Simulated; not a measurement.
# Si: rattled cells

Aim: for Si, compute energies and forces of randomly disturbed cells.

Program: an electronic-structure code. Level of theory: DFT r2SCAN, scalar-relativistic, plane waves, PAW. These are calculated values, not measurements.

1 further run of the same task is left out (set aside as unsound or not needed). Runs told in other sessions of the task aren't counted.

**1. The starting structure**

The structure is cubic, space group Ia-3 (No. 206). The conventional cell has a = 6.647 Å, b = 6.647 Å, c = 6.647 Å, α = 90.00°, β = 90.00°, γ = 90.00°. Around Si (site symmetry 3) lie 4 Si at 2.32 to 2.39 Å.

Structure file:

```cif
data_structure
_symmetry_space_group_name_H-M 'Ia-3'
_symmetry_Int_Tables_number 206
_cell_length_a 6.6472
_cell_length_b 6.6472
_cell_length_c 6.6472
_cell_angle_alpha 90.000
_cell_angle_beta 90.000
_cell_angle_gamma 90.000
_cell_volume 293.71
loop_
_atom_site_label
_atom_site_type_symbol
_atom_site_symmetry_multiplicity
_atom_site_Wyckoff_symbol
_atom_site_fract_x
_atom_site_fract_y
_atom_site_fract_z
_atom_site_occupancy
Si1 Si 16 c 0.10070 0.10070 0.10070 1
```

It is the result of an earlier relaxation at this level (volume 18.36 Å³/atom; gap on the mesh: none (metal)).

**2. Zero of energy**

The reference gives a free energy of -5111.0450 eV, pressure 0.02 GPa, largest force 0.005 eV/Å and gap on the mesh none (metal). It was computed beforehand with the settings of the runs below.

**3. Next: rattled cells**

All atoms are moved at random with no net shift, in some cells together with a random strain.

**4. rms move = 0.056 Å**

Input file input.yaml:

```yaml
crystal:
  lattice:
    - [-3.5109445351, 3.3195561759, 3.1958997376]
    - [3.3616425839, -3.523046764, 3.2500883745]
    - [3.3276921331, 3.3397943619, -3.3993903256]
  atoms:
    - { symbol: Si, position: [0.2075437583, 0.2083585632, 0.2018754232] }
    - { symbol: Si, position: [0.5036174587, 0.0065426616, 0.3020009891] }
    - { symbol: Si, position: [0.2941354301, 0.4979906787, -0.0028336138] }
    - { symbol: Si, position: [-0.0078526003, 0.2971196193, 0.494563588] }
    - { symbol: Si, position: [0.8026087156, 0.7983305794, 0.7948114299] }
    - { symbol: Si, position: [0.4871721688, -0.0067733227, 0.7098525341] }
    - { symbol: Si, position: [0.7107515113, 0.4932693676, -0.0055140058] }
    - { symbol: Si, position: [0.0020235576, 0.7051618529, 0.5052436554] }
basis:
  ecutwfc: 500
kpoints:
  mp_grid: { grid: [8, 8, 8] }
hamiltonian:
  xc: r2scan
scf:
  occupations: { method: gaussian, width: 0.15 }
output:
  forces: true
  stress: true
  eigenvalues: true
```

On the command line:

```console
$ dft run input.yaml --threads 2 --pin off --max-ram 5120MiB --backend cpu --events-out ev --progress --plain --runs-dir out
```

The program printed:

```text
Warning: RAYON_NUM_THREADS=2 ignored (pool sized by the plan → 2); use --threads N
Engine: dft, x86_64-unknown-linux-gnu
Pseudopotentials: kind: paw
Pseudopotential: Si, paw, valence charge 4, recommended cutoff 500 eV (meta_gga), Si.paw
Functional definition: r2SCAN
  parameter k0 = 0.174
  parameter k1 = 0.065
  parameter a1 = 4.9479
  exchange = r2scan_x(k0 = k0, k1 = k1, a1 = a1)
  correlation = r2scan_c
Crystal: 8 atoms, lattice volume = 143.247 Å³
Basis set: ecut = 500 eV, 3655 PW (Γ), exchange–correlation on 180×180×180 points (64 copies of the dense FFT grid, shifted against one another)
Bands: 24, of which v1, the nominal top of the filled ones, is band 16 counted from 1 (15 counted from 0)
Symmetry: 1 space group operations
Space group: P1 (ITA 1), of the structure as read, at distance tolerance 5.2e-5 Å
k-points: 260 of 512 (time reversal used)
Non-local potential: Si, projectors of the file, l = 0: 2, l = 1: 2, l = 2: 2
PAW form: soft (Blöchl's): semilocal exchange-correlation on the pseudo side does not see the compensation charge
PAW frozen core: Si, regenerated for the run's functional (the file was generated under x = pbe(κ = 0.804, μ = 0.2195149727645171), c = pbe(β = 0.06672455060314922))
PAW one-centre angular grid: Si, 302 points (default); XC on 160 Gauss nodes
Initial density: superposition of atomic densities (neutral atoms: chi_scale 0, normalization atom), corrected by the library's trained network
Initial wavefunctions: pseudopotential atomic-orbital guess
Functional: x = r2scan, c = r2scan; τ floored in thin density (d = 2e-4 eV/Å³)
SCF iter   1: F=—  HF=-5110.183421 eV  |F-HF|=—  |Δ(HF+E_count)|=         —  Δρ=5.01e-3  dr2=3.27e-2  dr2_τ=5.32e-2  ethr=1.77e-3  ⟨swp⟩=6.9  Hψ=36732  notcnv=0
preconditioner: auto → Kerker (q_TF=auto, 2.125 Å⁻¹)  [metal: Δε(μ)=0.018 eV  Ē_g=8.316 eV  σ=0.150 eV  W_gap=0.07  n_scr=18 (ndim 8)  ℏωp=17.6 eV  f_vac=0.000  D(μ)=0.97/eV (n_scr^D=0)]
SCF iter   2: F=—  HF=-5110.272407 eV  |F-HF|=—  |Δ(HF+E_count)|=   8.90e-2  Δρ=3.43e-3  dr2=1.50e-2  dr2_τ=4.70e-5  ethr=1.02e-4  ⟨swp⟩=2.0  Hψ=12505  notcnv=0  defer=4
SCF iter   3: F=—  HF=-5110.271747 eV  |F-HF|=—  |Δ(HF+E_count)|=   6.60e-4  Δρ=5.81e-4  dr2=3.70e-4  dr2_τ=1.12e-5  ethr=4.68e-5  ⟨swp⟩=2.9  Hψ=9880  notcnv=0  defer=4
SCF iter   4: F=—  HF=-5110.272038 eV  |F-HF|=—  |Δ(HF+E_count)|=   2.91e-4  Δρ=1.94e-4  dr2=4.81e-5  dr2_τ=2.94e-7  ethr=1.16e-6  ⟨swp⟩=2.6  Hψ=9851  notcnv=0  defer=4
SCF iter   5: F=—  HF=-5110.272120 eV  |F-HF|=—  |Δ(HF+E_count)|=   8.15e-5  Δρ=3.62e-5  dr2=1.90e-6  dr2_τ=1.31e-8  ethr=1.50e-7  ⟨swp⟩=2.0  Hψ=9867  notcnv=0  defer=4
SCF iter   6: F=-5110.272122 eV  HF=-5110.272121 eV  |F-HF|=8.40e-8  |Δ(HF+E_count)|=   1.50e-6  Δρ=7.79e-6  dr2=8.40e-8  dr2_τ=1.00e-9  ethr=3.13e-10  ⟨swp⟩=8.4  Hψ=35239  notcnv=0
SCF 1 converged in 6 iterations: F = -5110.272122 eV  dr2 = 8.40e-8
SCF converged after 6 iterations
Free energy (F): -5110.272122 eV
Harris-Foulkes:  -5110.272121 eV  (|F-HF|=8.40e-8)
Internal energy: -5110.261283 eV  (E = F + TS)
E sigma→0 (E₀):  -5110.266702 eV
Entropy (-TS):   -0.010839 eV (-1.355 meV/atom)
Fermi energy:    7.704455 eV
--- Per-component energies (eV) ---
  E_band       = 65.914365
  E_kinetic    = 327.004989
  E_local      = -132.307044  (includes V_loc(G=0)·N_el)
  E_nonlocal   = 200.699827
  E_hartree    = 37.373368
  E_xc         = -413.817173
  E_vxc        = -400.390480  (∫ρ·V_xc dr)
  E_paw        = -4155.598531  (= ΣΔE_a)
  E_vpaw       = -19.458327  (= ΣTr[D̂ρ^β])
  E_aug_tail   = 0.000036  (compensation charges beyond the density's cutoff)
  E_vtau       = 15.618735  (kinetic-family band-sum trace: ∫τ·v_τ [+ j·A + Jᵃ·Aᵃ] dr)
  E_ewald      = -973.005291
  E_core_change = -0.611464  (= ΣΔE_core)
  E_smearing   = -0.010839  (= −TS)
  E_closure    = 0.000000  (closes the sum)
  Σ components = -5110.272122   (vs F -5110.272122, Δ=0.00e0)
--- Forces (eV/Å), atoms counted from 1 ---
  atom   1  Si     0.95937302     0.95708757     0.40234585
  atom   2  Si     0.37085654    -0.51401345    -1.48595711
  atom   3  Si    -0.34228465     0.35203901     0.44402929
  atom   4  Si    -0.22440281     0.54147280     1.22847495
  atom   5  Si    -0.42904639    -0.95867790    -1.14970144
  atom   6  Si    -1.10200881     0.90854086     1.68021125
  atom   7  Si     1.05479659    -0.47169448     0.11009770
  atom   8  Si    -0.28729765    -0.81476449    -1.22951033
  max |Σ_I F_I| component: 1.42e-5 eV/Å
--- Stress (GPa, compression-positive) ---
       -0.216238       5.093043       5.647564
        5.093043       1.333402       8.181293
        5.647564       8.181293       8.246320
  P = ⅓ Tr σ = 3.1212 GPa (31.212 kbar)
--- Band table (eV; the first three rows and the last of 260) ---
  k-point 0: bands = ["-5.7231", "-1.2703", "-1.1676", "-0.4852", "-0.1785", "0.8020", "1.0345", "1.2297", "2.4498", "2.5577", "3.3042", "3.4550", "3.4901", "6.0868", "6.1597", "7.0541", "9.4370", "9.4928", "10.3081", "11.1583", "11.9614", "12.1041", "12.7457", "12.9677"]
  k-point 1: bands = ["-5.6175", "-1.5713", "-1.1270", "-0.7969", "-0.4071", "0.7226", "1.1395", "1.5023", "2.2886", "2.7352", "3.7726", "3.8504", "4.1146", "5.5957", "5.7656", "6.9247", "10.0133", "10.0736", "10.3828", "10.7790", "11.1632", "11.5118", "12.8949", "13.1430"]
  k-point 2: bands = ["-5.3025", "-2.2736", "-1.4393", "-1.1419", "-0.5305", "0.4155", "1.3334", "2.1361", "2.4054", "3.3369", "4.4001", "4.6308", "4.8175", "5.0420", "5.4771", "6.8992", "9.5016", "9.7648", "10.2811", "10.9405", "11.1094", "11.2976", "12.0026", "12.6117"]
  k-point 259: bands = ["-3.3463", "-3.1495", "-2.7940", "-1.9098", "-1.6290", "-1.4779", "2.4555", "3.5928", "3.8024", "4.2670", "4.6585", "4.9014", "5.3458", "7.2249", "7.7853", "8.0103", "8.1769", "10.3258", "10.3922", "10.5112", "10.8184", "11.0399", "11.2054", "11.3838"]
```

It took 2.2 min on 2 threads of AMD EPYC 7R43 (Zen 3), shared host; peak memory 1.4 GiB.

**5. Point rms move = 0.054 Å**

Input file input.yaml:

```yaml
crystal:
  lattice:
    - [-3.4626527228, 3.2263634835, 3.0702599446]
    - [3.4256730822, -3.1439794688, 2.9508962893]
    - [3.4132617606, 3.0945885066, -2.9878759299]
  atoms:
    - { symbol: Si, position: [0.207045506, 0.2080133905, 0.2014387608] }
    - { symbol: Si, position: [0.4859970923, -0.0012665705, 0.2977387501] }
    - { symbol: Si, position: [0.2912787642, 0.4881263161, -0.0137409141] }
    - { symbol: Si, position: [0.0010899173, 0.2955543933, 0.4978767514] }
    - { symbol: Si, position: [0.7947598071, 0.8011396037, 0.7924338102] }
    - { symbol: Si, position: [0.5120076195, 0.0050120043, 0.7085844265] }
    - { symbol: Si, position: [0.7080829703, 0.4989559698, 0.0096356503] }
    - { symbol: Si, position: [-0.0002616767, 0.7044648928, 0.5060327646] }
basis:
  ecutwfc: 500
kpoints:
  mp_grid: { grid: [8, 8, 8] }
hamiltonian:
  xc: r2scan
scf:
  occupations: { method: gaussian, width: 0.15 }
output:
  forces: true
  stress: true
  eigenvalues: true
```

On the command line:

```console
$ dft run input.yaml --threads 2 --pin off --max-ram 5120MiB --backend cpu --events-out ev --progress --plain --runs-dir out
```

The program printed:

```text
Warning: RAYON_NUM_THREADS=2 ignored (pool sized by the plan → 2); use --threads N
[... 9 set-up lines as earlier in the session ...]
Crystal: 8 atoms, lattice volume = 130.108 Å³
Basis set: ecut = 500 eV, 3295 PW (Γ), exchange–correlation on 180×180×180 points (64 copies of the dense FFT grid, shifted against one another)
Bands: 24, of which v1, the nominal top of the filled ones, is band 16 counted from 1 (15 counted from 0)
[... 1 set-up line as earlier in the session ...]
Space group: P1 (ITA 1), of the structure as read, at distance tolerance 5.1e-5 Å
k-points: 260 of 512 (time reversal used)
[... 7 set-up lines as earlier in the session ...]
SCF iter   1: F=—  HF=-5109.438834 eV  |F-HF|=—  |Δ(HF+E_count)|=         —  Δρ=5.34e-3  dr2=3.14e-2  dr2_τ=7.49e-2  ethr=1.77e-3  ⟨swp⟩=7.0  Hψ=36849  notcnv=0
preconditioner: auto → Kerker (q_TF=auto, 2.160 Å⁻¹)  [metal: Δε(μ)=0.009 eV  Ē_g=8.707 eV  σ=0.150 eV  W_gap=0.03  n_scr=18 (ndim 8)  ℏωp=18.4 eV  f_vac=0.000  D(μ)=1.13/eV (n_scr^D=0)]
SCF iter   2: F=—  HF=-5109.565898 eV  |F-HF|=—  |Δ(HF+E_count)|=   1.27e-1  Δρ=3.83e-3  dr2=1.64e-2  dr2_τ=6.42e-5  ethr=9.83e-5  ⟨swp⟩=2.0  Hψ=13104  notcnv=0  defer=220
SCF iter   3: F=—  HF=-5109.566245 eV  |F-HF|=—  |Δ(HF+E_count)|=   3.47e-4  Δρ=5.42e-4  dr2=2.88e-4  dr2_τ=1.90e-5  ethr=5.12e-5  ⟨swp⟩=2.9  Hψ=9849  notcnv=0  defer=220
SCF iter   4: F=—  HF=-5109.566555 eV  |F-HF|=—  |Δ(HF+E_count)|=   3.10e-4  Δρ=2.29e-4  dr2=5.48e-5  dr2_τ=3.52e-7  ethr=9.01e-7  ⟨swp⟩=2.2  Hψ=9422  notcnv=0  defer=220
SCF iter   5: F=—  HF=-5109.566628 eV  |F-HF|=—  |Δ(HF+E_count)|=   7.32e-5  Δρ=3.24e-5  dr2=1.46e-6  dr2_τ=1.55e-8  ethr=1.71e-7  ⟨swp⟩=2.0  Hψ=9863  notcnv=0  defer=220
SCF iter   6: F=-5109.566629 eV  HF=-5109.566629 eV  |F-HF|=4.57e-8  |Δ(HF+E_count)|=   7.87e-7  Δρ=5.93e-6  dr2=6.41e-8  dr2_τ=6.03e-10  ethr=3.13e-10  ⟨swp⟩=8.3  Hψ=34988  notcnv=0
SCF 1 converged in 6 iterations: F = -5109.566629 eV  dr2 = 6.41e-8
SCF converged after 6 iterations
Free energy (F): -5109.566629 eV
Harris-Foulkes:  -5109.566629 eV  (|F-HF|=4.57e-8)
Internal energy: -5109.554117 eV  (E = F + TS)
E sigma→0 (E₀):  -5109.560373 eV
Entropy (-TS):   -0.012512 eV (-1.564 meV/atom)
Fermi energy:    8.906021 eV
--- Per-component energies (eV) ---
  E_band       = 93.247749
  E_kinetic    = 341.446817
  E_local      = -109.199028  (includes V_loc(G=0)·N_el)
  E_nonlocal   = 205.947809
  E_hartree    = 34.475220
  E_xc         = -420.203033
  E_vxc        = -409.249245  (∫ρ·V_xc dr)
  E_paw        = -4156.971590  (= ΣΔE_a)
  E_vpaw       = -20.657364  (= ΣTr[D̂ρ^β])
  E_aug_tail   = 0.000036  (compensation charges beyond the density's cutoff)
  E_vtau       = 16.009589  (kinetic-family band-sum trace: ∫τ·v_τ [+ j·A + Jᵃ·Aᵃ] dr)
  E_ewald      = -1004.438883
  E_core_change = -0.611464  (= ΣΔE_core)
  E_smearing   = -0.012512  (= −TS)
  E_closure    = -0.000000  (closes the sum)
  Σ components = -5109.566629   (vs F -5109.566629, Δ=0.00e0)
--- Forces (eV/Å), atoms counted from 1 ---
  atom   1  Si     0.79045321     1.18946694    -1.48842815
  atom   2  Si    -1.49913523    -0.49020565     0.41055747
  atom   3  Si     1.07508357    -0.79219871     1.68181182
  atom   4  Si    -0.93679876    -0.00091886    -0.20866606
  atom   5  Si    -0.65057553    -0.09873460     0.04438874
  atom   6  Si     0.99515025     0.43404082    -0.53629585
  atom   7  Si    -0.32701180     0.13334927    -0.14413610
  atom   8  Si     0.55282351    -0.37481261     0.24077185
  max |Σ_I F_I| component: 1.34e-5 eV/Å
--- Stress (GPa, compression-positive) ---
        3.032031       1.597387      -0.130998
        1.597387      19.994571      -5.674537
       -0.130998      -5.674537      24.237873
  P = ⅓ Tr σ = 15.7548 GPa (157.548 kbar)
--- Band table (eV; the first three rows and the last of 260) ---
  k-point 0: bands = ["-5.3595", "-0.3576", "-0.0228", "0.1195", "0.8257", "1.2738", "2.0617", "2.1535", "3.1106", "3.2037", "3.8603", "4.3050", "4.3556", "6.2396", "7.5335", "8.8742", "9.2620", "11.0636", "12.3083", "12.6365", "13.1432", "13.9081", "14.4371", "14.7236"]
  k-point 1: bands = ["-5.2544", "-0.8544", "-0.1580", "0.0323", "0.6403", "1.5719", "1.8536", "2.4668", "2.9619", "3.4907", "4.4932", "4.6728", "4.6909", "5.8214", "7.0263", "8.7947", "9.8745", "11.6595", "11.9116", "12.4006", "12.5085", "13.2694", "14.3821", "14.5057"]
  k-point 2: bands = ["-4.9404", "-1.8254", "-0.4599", "-0.1857", "0.5676", "1.4375", "2.0501", "2.8035", "3.2643", "4.2941", "4.6953", "5.4224", "5.7470", "5.8439", "6.0759", "8.6917", "10.5596", "10.6323", "11.5287", "12.1329", "12.8760", "12.9480", "13.1814", "13.2794"]
  k-point 259: bands = ["-3.1356", "-2.3795", "-2.0107", "-1.2197", "-0.9761", "-0.6561", "3.3808", "4.4778", "4.7545", "5.1606", "5.8162", "5.9277", "6.1948", "8.4733", "8.5178", "9.3543", "9.4249", "11.0696", "11.4816", "11.8623", "12.1201", "12.2413", "12.3924", "12.5060"]
```

It took 2.1 min on 2 threads of AMD EPYC 7R43 (Zen 3), shared host; peak memory 1.3 GiB.

**6. The scan collected**

The scan, with free energies counted from the undisturbed cell:

```tsv
rms move (Å)	ΔE (meV/atom)	largest force (eV/Å)	shortest distance (Å)	pressure (GPa)
0.000	0.0	0.01	2.32	0.0
0.054	184.8	2.15	2.15	15.8
0.056	96.6	2.21	2.20	3.1
```

**7. Outcome**

```
      quantity                                     value
costliest cell  184.8 meV/atom at an rms move of 0.054 Å
```

What this shows: The cost runs from 96.6 to 184.8 meV/atom. Energy over the square of the rms move lies between 30.8 and 64.3 eV/Å² per atom; a harmonic solid under isotropic random moves would keep it roughly constant, while strain and close contacts change it.
